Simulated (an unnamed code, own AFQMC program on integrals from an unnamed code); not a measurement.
# ScCH₃ClO (quartet): quantum Monte Carlo beside coupled cluster as a fragment species, def2-SVP

Aim: compute ScCH₃ClO (quartet) with auxiliary-field quantum Monte Carlo on the same integrals as coupled cluster, and set the energies side by side.

The runs use the unnamed code, Gaussian basis, and an in-house AFQMC program on its integrals; all values are calculated; def2-SVP, frozen cores.

To be run: CCSD(T) on UHF; PBE (unrestricted); CCSD(T) on UHF; r2SCAN (unrestricted); PBE0 (unrestricted); B3LYP (unrestricted); wB97M-V (unrestricted); MP2 on UHF; PBE (unrestricted); B2PLYP (unrestricted); r2SCAN (unrestricted); PBE0 (unrestricted); B3LYP (unrestricted); wB97M-V (unrestricted); B2PLYP (unrestricted); Phaseless AFQMC, CISD trial on UHF.

18 further runs of the same task are left out: 3 that didn't finish, 15 set aside as unsound or not needed. Runs told in other sessions of the task aren't counted.

### 1 The geometry

The geometry is a PBE0/def2-SVP stationary point (not a proven minimum).

7 atoms, charge 0, spin multiplicity 4.

Atoms are counted from 1 here; the program's logs count them from 0.

Bond lengths: C1–O2 1.351 Å, C1–H5 1.105 Å, C1–H6 1.106 Å, C1–H7 1.121 Å, O2–Sc3 2.314 Å, Sc3–Cl4 2.329 Å. Angles: O2–C1–H5 112.7°, O2–C1–H6 113.7°, O2–C1–H7 104.6°, H5–C1–H6 113.4°, H5–C1–H7 105.8°, H6–C1–H7 105.6°, C1–O2–Sc3 139.2°, O2–Sc3–Cl4 169.0°.

Geometry (Å):

```
C    -0.77391   -0.80478    1.04297
O    -0.83038    0.18909    0.12997
Sc    0.59683    1.65129   -0.95721
Cl    2.35628    2.87221   -1.87287
H    -1.74134   -0.97209    1.55089
H     0.08010   -0.72037    1.74043
H    -0.58085   -1.73040    0.44021
```

### 2 CCSD(T) on UHF

in.yaml

```yaml
crystal:
  periodic: [false, false, false]
  atoms:
    - {symbol: C, position_ang: [-0.773913, -0.804775, 1.042972]}
    - {symbol: O, position_ang: [-0.830382, 0.189094, 0.129967]}
    - {symbol: Sc, position_ang: [0.596829, 1.651289, -0.957211]}
    - {symbol: Cl, position_ang: [2.356283, 2.872214, -1.872866]}
    - {symbol: H, position_ang: [-1.741344, -0.972089, 1.550892]}
    - {symbol: H, position_ang: [0.080105, -0.720374, 1.740434]}
    - {symbol: H, position_ang: [-0.580848, -1.730399, 0.440213]}
basis:
  gaussian: {orbitals: def2-SVP}
magnetization: {spin_polarized: true, initial_magnetization: 3}
correlation: {method: ccsd_t, electrons: outside_noble_gas, hamiltonian_folder: ham}
```

Run with:

```
$ dft run in.yaml --threads 1 --pin off --events-out ev --progress --plain --max-ram 24576MiB --backend cuda --devices 0, --max-vram 18GiB
```

The log of the run (excerpt; [...] marks lines left out):

```text
Functional definition: HF
  name "HF"
  cite "Fock, Z. Phys. 61, 126 (1930) doi:10.1007/BF01340294"
  parent pbe
[...]
936 factors; integrals over basis functions are off by at most 1.5e-3 eV
[...]
mean field -36284.39494944 eV, -1333.4269199457 hartree, gradient 1.0e-11 eV, S^2 3.762473; 28 other end points of the search recorded, 0 dependent functions left out
determinant -36284.39494944 eV, -1333.4269199457 hartree, with singles and doubles -36297.78133318 eV, -1333.9188604745 hartree
determinant -36284.39492299 eV, -1333.4269189738 hartree, with singles and doubles -36297.78140584 eV, -1333.9188631448 hartree
determinant -36284.39428628 eV, -1333.4268955751 hartree, with singles and doubles -36297.78019791 eV, -1333.9188187540 hartree
determinant -36284.07303613 eV, -1333.4150898498 hartree, with singles and doubles -36297.43092790 eV, -1333.9059833180 hartree
determinant -36284.07040792 eV, -1333.4149932649 hartree, with singles and doubles -36297.42728744 eV, -1333.9058495335 hartree
determinant -36283.84209400 eV, -1333.4066028830 hartree, with singles and doubles -36297.24458212 eV, -1333.8991352369 hartree
determinant -36283.80747296 eV, -1333.4053305831 hartree, with singles and doubles -36297.21510806 eV, -1333.8980520851 hartree
determinant -36283.54070984 eV, -1333.3955272196 hartree, with singles and doubles -36296.92461672 eV, -1333.8873767254 hartree
determinant -36282.17307840 eV, -1333.3452676910 hartree, with singles and doubles -36295.59940445 eV, -1333.8386760726 hartree
determinant -36282.04230983 eV, -1333.3404620345 hartree, with singles and doubles -36295.37596335 eV, -1333.8304647636 hartree
determinant -36281.84671041 eV, -1333.3332738885 hartree, with singles and doubles -36295.31608721 eV, -1333.8282643563 hartree
determinant -36284.39494944 eV, -1333.4269199457 hartree, with singles and doubles -36297.78448043 eV, -1333.9189761338 hartree
determinant -36284.39492299 eV, -1333.4269189738 hartree, with singles and doubles -36297.78454907 eV, -1333.9189786562 hartree
determinant -36284.39428628 eV, -1333.4268955751 hartree, with singles and doubles -36297.78334152 eV, -1333.9189342795 hartree
determinant -36284.07303613 eV, -1333.4150898498 hartree, with singles and doubles -36297.43439449 eV, -1333.9061107129 hartree
determinant -36284.07040792 eV, -1333.4149932649 hartree, with singles and doubles -36297.43076680 eV, -1333.9059773977 hartree
determinant -36283.84209400 eV, -1333.4066028830 hartree, with singles and doubles -36297.25019869 eV, -1333.8993416422 hartree
16 core orbitals not correlated: weight in the atoms' cores, before any rotation towards them, 0.911 or more for the frozen orbitals, at most 0.089 for the correlated occupied ones
reference -36284.39494944 eV, -1333.4269199457 hartree; 13, 10 occupied and 63, 66 virtual orbitals, 936 factors
second order -12.11100782 eV of doubles, -0.00000000 eV of singles
cycle   1  -13.38953177 eV  change   -7.9e-7 eV  update   7.1e-6
perturbative correction -0.30120261 eV, -0.0110689916 hartree
Total energy: -36298.08568382 eV, -1333.9300451543 hartree
```

Run time: 31 s. Hardware: 1 × NVIDIA H100 80GB HBM3 with 1 thread of AMD EPYC 7R13 (Zen 3), shared host; peak host memory 1.9 GiB.

From the report: ⟨S²⟩ of the determinant 3.762 (pure quartet: 3.75); correlation -13.6907 eV; T1 0.019; largest double amplitude 0.03.

This run also writes the integrals to the folder ham.

### 3 PBE (unrestricted)

Changes to in.yaml since step 2:

```diff
@@ -13,2 +13,3 @@
 magnetization: {spin_polarized: true, initial_magnetization: 3}
-correlation: {method: ccsd_t, electrons: outside_noble_gas, hamiltonian_folder: ham}
+hamiltonian: {xc: {name: PBE}}
+output: {orbitals: {seedname: orbitals}}
```

Run with:

```
$ dft run in.yaml --threads 1 --pin off --events-out ev --progress --plain --max-ram 8192MiB --backend cpu
```

The log of the run (excerpt; [...] marks lines left out):

```text
Functional definition: PBE
  name "PBE"
  cite "Perdew, Burke & Ernzerhof, Phys. Rev. Lett. 77, 3865 (1996) doi:10.1103/PhysRevLett.77.3865"
  parent pbe
[...]
1052 factors; their error is unknown
[...]
mean field -36330.29951655 eV, -1335.1138816718 hartree, gradient 2.0e-6 eV, S^2 3.752820; 10 other end points of the search recorded, 0 dependent functions left out
reference -36330.29959277 eV, -1335.1138844727 hartree; 29, 26 occupied and 63, 66 virtual orbitals, 1052 factors
Total energy: -36330.29959277 eV, -1335.1138844727 hartree
```

Wall time 70 s (1 thread of AMD EPYC 7R13 (Zen 3), shared host); peak memory 1.9 GiB.

From the report: ⟨S²⟩ of the determinant 3.753 (pure quartet: 3.75).

### 4 CCSD(T) on UHF

Changes to in.yaml since step 3:

```diff
@@ -11,5 +11,4 @@
 basis:
-  gaussian: {orbitals: def2-SVP}
+  gaussian: {orbitals: def2-TZVPP}
 magnetization: {spin_polarized: true, initial_magnetization: 3}
-hamiltonian: {xc: {name: PBE}}
-output: {orbitals: {seedname: orbitals}}
+correlation: {method: ccsd_t, electrons: outside_noble_gas}
```

Run with:

```
$ dft run in.yaml --threads 1 --pin off --events-out ev --progress --plain --max-ram 24576MiB --backend cuda --devices 0, --max-vram 18GiB
```

The log of the run (excerpt; [...] marks lines left out):

```text
Functional definition: HF
  name "HF"
  cite "Fock, Z. Phys. 61, 126 (1930) doi:10.1007/BF01340294"
  parent pbe
[...]
1303 factors; integrals over basis functions are off by at most 9.1e-4 eV
[...]
mean field -36295.11150906 eV, -1333.8207462478 hartree, gradient 3.3e-11 eV, S^2 3.764283; 29 other end points of the search recorded, 0 dependent functions left out
determinant -36295.11150906 eV, -1333.8207462478 hartree, with singles and doubles -36312.62825575 eV, -1334.4644748153 hartree
determinant -36295.11148020 eV, -1333.8207451873 hartree, with singles and doubles -36312.62825709 eV, -1334.4644748647 hartree
determinant -36295.11140595 eV, -1333.8207424584 hartree, with singles and doubles -36312.62826169 eV, -1334.4644750336 hartree
determinant -36295.11107817 eV, -1333.8207304127 hartree, with singles and doubles -36312.62818610 eV, -1334.4644722557 hartree
[...]
determinant -36295.11096258 eV, -1333.8207261649 hartree, with singles and doubles -36312.53984824 eV, -1334.4612258991 hartree
determinant -36294.79220268 eV, -1333.8090119546 hartree, with singles and doubles -36312.19352328 eV, -1334.4484986917 hartree
determinant -36294.79065984 eV, -1333.8089552564 hartree, with singles and doubles -36312.19170865 eV, -1334.4484320052 hartree
determinant -36294.55395230 eV, -1333.8002564146 hartree, with singles and doubles -36312.02079835 eV, -1334.4421511677 hartree
[...]
16 core orbitals not correlated: weight in the atoms' cores, before any rotation towards them, 0.891 or more for the frozen orbitals, at most 0.108 for the correlated occupied ones
reference -36295.11150906 eV, -1333.8207462478 hartree; 13, 10 occupied and 181, 184 virtual orbitals, 1303 factors
second order -16.10233001 eV of doubles, -0.00000000 eV of singles
cycle   1  -17.42862081 eV  change    3.3e-7 eV  update   7.1e-6
perturbative correction -0.65635680 eV, -0.0241206674 hartree
Total energy: -36313.19648666 eV, -1334.4853569162 hartree
```

It took 80 s on 1 × NVIDIA H100 80GB HBM3 with 1 thread of AMD EPYC 7R13 (Zen 3), shared host; peak host memory 1.9 GiB.

From the report: ⟨S²⟩ of the determinant 3.764 (pure quartet: 3.75); correlation -18.0850 eV; T1 0.022; largest double amplitude 0.03.

### 5 r2SCAN (unrestricted)

Changes to in.yaml since step 4:

```diff
@@ -11,4 +11,4 @@
 basis:
-  gaussian: {orbitals: def2-TZVPP}
+  gaussian: {orbitals: def2-SVP}
 magnetization: {spin_polarized: true, initial_magnetization: 3}
-correlation: {method: ccsd_t, electrons: outside_noble_gas}
+hamiltonian: {xc: {name: r2SCAN}}
```

Run with:

```
$ dft run in.yaml --threads 1 --pin off --events-out ev --progress --plain --max-ram 8192MiB --backend cpu
```

The log of the run (excerpt; [...] marks lines left out):

```text
Functional definition: r2SCAN
  name "r2SCAN"
  cite "Furness, Kaplan, Ning, Perdew & Sun, J. Phys. Chem. Lett. 11, 8208 (2020) doi:10.1021/acs.jpclett.0c02405"
  cite "Furness, Kaplan, Ning, Perdew & Sun, J. Phys. Chem. Lett. 11, 9248 (2020) doi:10.1021/acs.jpclett.0c03077"
  parent r2scan
[...]
1052 factors; their error is unknown
[...]
mean field -36341.95189661 eV, -1335.5420987408 hartree, gradient 3.8e-6 eV, S^2 3.756379; 9 other end points of the search recorded, 0 dependent functions left out
reference -36341.95194681 eV, -1335.5421005855 hartree; 29, 26 occupied and 63, 66 virtual orbitals, 1052 factors
Total energy: -36341.95194681 eV, -1335.5421005855 hartree
```

Run time: 3.5 min. Hardware: 1 thread of AMD EPYC 7R13 (Zen 3), shared host; peak memory 1.9 GiB.

From the report: ⟨S²⟩ of the determinant 3.756 (pure quartet: 3.75).

### 6 PBE0 (unrestricted)

Changes to in.yaml since step 5:

```diff
@@ -13,2 +13,3 @@
 magnetization: {spin_polarized: true, initial_magnetization: 3}
-hamiltonian: {xc: {name: r2SCAN}}
+hamiltonian: {xc: {name: PBE0}}
+output: {orbitals: {seedname: orbitals}}
```

Same command.

The log of the run (excerpt; [...] marks lines left out):

```text
Functional definition: PBE0
  name "PBE0"
  cite "Adamo & Barone, J. Chem. Phys. 110, 6158 (1999) doi:10.1063/1.478522"
  cite "Perdew, Burke & Ernzerhof, Phys. Rev. Lett. 77, 3865 (1996) doi:10.1103/PhysRevLett.77.3865"
  parent pbe
[...]
936 factors; integrals over basis functions are off by at most 1.5e-3 eV
[...]
mean field -36332.40549107 eV, -1335.1912748079 hartree, gradient 7.4e-6 eV, S^2 3.755842; 8 other end points of the search recorded, 0 dependent functions left out
reference -36332.40554936 eV, -1335.1912769500 hartree; 29, 26 occupied and 63, 66 virtual orbitals, 936 factors
Total energy: -36332.40554936 eV, -1335.1912769500 hartree
```

It took 30 s on 1 thread of AMD EPYC 7R13 (Zen 3), shared host; peak memory 1.9 GiB.

From the report: ⟨S²⟩ of the determinant 3.756 (pure quartet: 3.75).

### 7 B3LYP (unrestricted)

Changes to in.yaml since step 6:

```diff
@@ -13,3 +13,2 @@
 magnetization: {spin_polarized: true, initial_magnetization: 3}
-hamiltonian: {xc: {name: PBE0}}
-output: {orbitals: {seedname: orbitals}}
+hamiltonian: {xc: {name: B3LYP}}
```

The command is unchanged.

The log of the run (excerpt; [...] marks lines left out):

```text
Functional definition: B3LYP
  name "B3LYP"
  cite "Stephens, Devlin, Chabalowski & Frisch, J. Phys. Chem. 98, 11623 (1994) doi:10.1021/j100096a001"
  cite "Becke, Phys. Rev. A 38, 3098 (1988) doi:10.1103/PhysRevA.38.3098"
  cite "Lee, Yang & Parr, Phys. Rev. B 37, 785 (1988) doi:10.1103/PhysRevB.37.785"
  cite "Vosko, Wilk & Nusair, Can. J. Phys. 58, 1200 (1980) doi:10.1139/p80-159"
[...]
936 factors; integrals over basis functions are off by at most 1.5e-3 eV
[...]
mean field -36346.06699517 eV, -1335.6933258234 hartree, gradient 2.6e-6 eV, S^2 3.754857; 9 other end points of the search recorded, 0 dependent functions left out
reference -36346.06728491 eV, -1335.6933364713 hartree; 29, 26 occupied and 63, 66 virtual orbitals, 936 factors
Total energy: -36346.06728491 eV, -1335.6933364713 hartree
```

Run time: 45 s. Hardware: 1 thread of AMD EPYC 7R13 (Zen 3), shared host; peak memory 1.9 GiB.

From the report: ⟨S²⟩ of the determinant 3.755 (pure quartet: 3.75).

### 8 wB97M-V (unrestricted)

Changes to in.yaml since step 7:

```diff
@@ -13,2 +13,3 @@
 magnetization: {spin_polarized: true, initial_magnetization: 3}
-hamiltonian: {xc: {name: B3LYP}}
+hamiltonian: {xc: {name: wB97M-V}}
+output: {orbitals: {seedname: orbitals}}
```

The command is unchanged.

The log of the run (excerpt; [...] marks lines left out):

```text
Functional definition: wB97M-V
  name "wB97M-V"
  cite "Mardirossian & Head-Gordon, J. Chem. Phys. 144, 214110 (2016) doi:10.1063/1.4952647"
  cite "Becke, J. Chem. Phys. 107, 8554 (1997) doi:10.1063/1.475007"
  cite "Vydrov & Van Voorhis, J. Chem. Phys. 133, 244103 (2010) doi:10.1063/1.3521275"
  # Of w^i u^j: cxij and so on, Table III.
[...]
  gx(w, u) = 1 - cx + cx01*u + cx10*w
  gss(w, u) = css00 + css04*u^4 + css10*w + css20*w^2 + css43*w^4*u^3
  gos(w, u) = cos00 + cos10*w + (cos20 + cos21*u)*w^2 + (cos60 + cos61*u)*w^6
[...]
      + integral(e_c_pw_mod_opposite_spin*gos(b97_w_opposite, b97_u_opposite)) + vv10(b, c)
936 factors; integrals over basis functions are off by at most 1.5e-3 eV
211 factors; integrals over basis functions are off by at most 1.4e-5 eV
[...]
mean field -36341.82104482 eV, -1335.5372900261 hartree, gradient 2.3e-6 eV, S^2 3.754465; 6 other end points of the search recorded, 0 dependent functions left out
reference -36341.82111603 eV, -1335.5372926430 hartree; 29, 26 occupied and 63, 66 virtual orbitals, 936 factors
Total energy: -36341.82111603 eV, -1335.5372926430 hartree
```

Run time: 2.6 min. Hardware: 1 thread of AMD EPYC 7R13 (Zen 3), shared host; peak memory 1.9 GiB.

From the report: ⟨S²⟩ of the determinant 3.754 (pure quartet: 3.75).

### 9 MP2 on UHF

Changes to in.yaml since step 8:

```diff
@@ -11,5 +11,4 @@
 basis:
-  gaussian: {orbitals: def2-SVP}
+  gaussian: {orbitals: "def2-QZVPP.json"}
 magnetization: {spin_polarized: true, initial_magnetization: 3}
-hamiltonian: {xc: {name: wB97M-V}}
-output: {orbitals: {seedname: orbitals}}
+correlation: {method: mp2, electrons: outside_noble_gas}
```

Run with:

```
$ dft run in.yaml --threads 1 --pin off --events-out ev --progress --plain --max-ram 24576MiB --backend cuda --devices 0, --max-vram 18GiB
```

The log of the run (excerpt; [...] marks lines left out):

```text
Functional definition: HF
  name "HF"
  cite "Fock, Z. Phys. 61, 126 (1930) doi:10.1007/BF01340294"
  parent pbe
[...]
2262 factors; integrals over basis functions are off by at most 7.5e-4 eV
[...]
mean field -36295.99707028 eV, -1333.8532900223 hartree, gradient 1.5e-10 eV, S^2 3.764861; 16 other end points of the search recorded, 0 dependent functions left out
16 core orbitals not correlated: weight in the atoms' cores, before any rotation towards them, 0.884 or more for the frozen orbitals, at most 0.116 for the correlated occupied ones
reference -36295.99707028 eV, -1333.8532900223 hartree; 13, 10 occupied and 338, 341 virtual orbitals, 2262 factors
second order -17.46227229 eV of doubles, -0.00000000 eV of singles
Total energy: -36313.45934256 eV, -1334.4950166925 hartree
```

Wall time 40 s (1 × NVIDIA H100 80GB HBM3 with 1 thread of AMD EPYC 7R13 (Zen 3), shared host); peak host memory 1.9 GiB.

From the report: ⟨S²⟩ of the determinant 3.765 (pure quartet: 3.75).

### 10 PBE (unrestricted)

Changes to in.yaml since step 9:

```diff
@@ -11,4 +11,5 @@
 basis:
-  gaussian: {orbitals: "def2-QZVPP.json"}
+  gaussian: {orbitals: def2-TZVP}
 magnetization: {spin_polarized: true, initial_magnetization: 3}
-correlation: {method: mp2, electrons: outside_noble_gas}
+hamiltonian: {xc: {name: PBE}}
+output: {orbitals: {seedname: orbitals}}
```

Same command.

The log of the run (excerpt; [...] marks lines left out):

```text
Functional definition: PBE
  name "PBE"
  cite "Perdew, Burke & Ernzerhof, Phys. Rev. Lett. 77, 3865 (1996) doi:10.1103/PhysRevLett.77.3865"
  parent pbe
[...]
1167 factors; their error is unknown
[...]
mean field -36341.08662637 eV, -1335.5103006460 hartree, gradient 2.1e-6 eV, S^2 3.753243; 10 other end points of the search recorded, 0 dependent functions left out
reference -36341.08668602 eV, -1335.5103028381 hartree; 29, 26 occupied and 133, 136 virtual orbitals, 1167 factors
Total energy: -36341.08668602 eV, -1335.5103028381 hartree
```

It took 16 s on 1 × NVIDIA H100 80GB HBM3 with 1 thread of AMD EPYC 7R13 (Zen 3), shared host; peak host memory 1.9 GiB.

From the report: ⟨S²⟩ of the determinant 3.753 (pure quartet: 3.75).

### 11 B2PLYP (unrestricted)

Changes to in.yaml since step 10:

```diff
@@ -11,5 +11,5 @@
 basis:
-  gaussian: {orbitals: def2-TZVP}
+  gaussian: {orbitals: def2-SVP}
 magnetization: {spin_polarized: true, initial_magnetization: 3}
-hamiltonian: {xc: {name: PBE}}
-output: {orbitals: {seedname: orbitals}}
+hamiltonian: {xc: {name: B2PLYP}}
+correlation: {electrons: outside_noble_gas}
```

Run with:

```
$ dft run in.yaml --threads 1 --pin off --events-out ev --progress --plain --max-ram 8192MiB --backend cpu
```

The log of the run (excerpt; [...] marks lines left out):

```text
Functional definition: B2PLYP
  name "B2PLYP"
  cite "Grimme, J. Chem. Phys. 124, 034108 (2006) doi:10.1063/1.2148954"
  cite "Becke, Phys. Rev. A 38, 3098 (1988) doi:10.1103/PhysRevA.38.3098"
  cite "Lee, Yang & Parr, Phys. Rev. B 37, 785 (1988) doi:10.1103/PhysRevB.37.785"
[...]
936 factors; integrals over basis functions are off by at most 1.5e-3 eV
[...]
mean field -36327.49824795 eV, -1335.0109369496 hartree, gradient 4.6e-10 eV, S^2 3.757745; 6 other end points of the search recorded, 0 dependent functions left out
16 core orbitals not correlated: weight in the atoms' cores, before any rotation towards them, 0.981 or more for the frozen orbitals, at most 0.019 for the correlated occupied ones
reference -36327.49842849 eV, -1335.0109435842 hartree; 13, 10 occupied and 63, 66 virtual orbitals, 936 factors
second order -15.00122599 eV of doubles, -0.00000000 eV of singles
Total energy: -36331.54875951 eV, -1335.1597905036 hartree
```

Wall time 64 s (1 thread of AMD EPYC 7R13 (Zen 3), shared host); peak memory 1.9 GiB.

From the report: ⟨S²⟩ of the determinant 3.758 (pure quartet: 3.75).

### 12 r2SCAN (unrestricted)

Changes to in.yaml since step 11:

```diff
@@ -11,5 +11,4 @@
 basis:
-  gaussian: {orbitals: def2-SVP}
+  gaussian: {orbitals: def2-TZVP}
 magnetization: {spin_polarized: true, initial_magnetization: 3}
-hamiltonian: {xc: {name: B2PLYP}}
-correlation: {electrons: outside_noble_gas}
+hamiltonian: {xc: {name: r2SCAN}}
```

Run with:

```
$ dft run in.yaml --threads 1 --pin off --events-out ev --progress --plain --max-ram 24576MiB --backend cuda --devices 0, --max-vram 18GiB
```

The log of the run (excerpt; [...] marks lines left out):

```text
Functional definition: r2SCAN
  name "r2SCAN"
  cite "Furness, Kaplan, Ning, Perdew & Sun, J. Phys. Chem. Lett. 11, 8208 (2020) doi:10.1021/acs.jpclett.0c02405"
  cite "Furness, Kaplan, Ning, Perdew & Sun, J. Phys. Chem. Lett. 11, 9248 (2020) doi:10.1021/acs.jpclett.0c03077"
  parent r2scan
[...]
1167 factors; their error is unknown
[...]
mean field -36352.56410773 eV, -1335.9320903063 hartree, gradient 1.0e-5 eV, S^2 3.757311; 10 other end points of the search recorded, 0 dependent functions left out
reference -36352.56413526 eV, -1335.9320913177 hartree; 29, 26 occupied and 133, 136 virtual orbitals, 1167 factors
Total energy: -36352.56413526 eV, -1335.9320913177 hartree
```

Run time: 39 s. Hardware: 1 × NVIDIA H100 80GB HBM3 with 1 thread of AMD EPYC 7R13 (Zen 3), shared host; peak host memory 1.9 GiB.

From the report: ⟨S²⟩ of the determinant 3.757 (pure quartet: 3.75).

### 13 PBE0 (unrestricted)

Changes to in.yaml since step 12:

```diff
@@ -13,2 +13,3 @@
 magnetization: {spin_polarized: true, initial_magnetization: 3}
-hamiltonian: {xc: {name: r2SCAN}}
+hamiltonian: {xc: {name: PBE0}}
+output: {orbitals: {seedname: orbitals}}
```

Launched as before.

The log of the run (excerpt; [...] marks lines left out):

```text
Functional definition: PBE0
  name "PBE0"
  cite "Adamo & Barone, J. Chem. Phys. 110, 6158 (1999) doi:10.1063/1.478522"
  cite "Perdew, Burke & Ernzerhof, Phys. Rev. Lett. 77, 3865 (1996) doi:10.1103/PhysRevLett.77.3865"
  parent pbe
[...]
1284 factors; their error is unknown
[...]
mean field -36343.03876553 eV, -1335.5820404369 hartree, gradient 2.6e-6 eV, S^2 3.756409; 8 other end points of the search recorded, 0 dependent functions left out
reference -36343.03881002 eV, -1335.5820420718 hartree; 29, 26 occupied and 133, 136 virtual orbitals, 1284 factors
Total energy: -36343.03881002 eV, -1335.5820420718 hartree
```

Run time: 22 s. Hardware: 1 × NVIDIA H100 80GB HBM3 with 1 thread of AMD EPYC 7R13 (Zen 3), shared host; peak host memory 1.9 GiB.

From the report: ⟨S²⟩ of the determinant 3.756 (pure quartet: 3.75).

(Continued in part 2 of 2.)
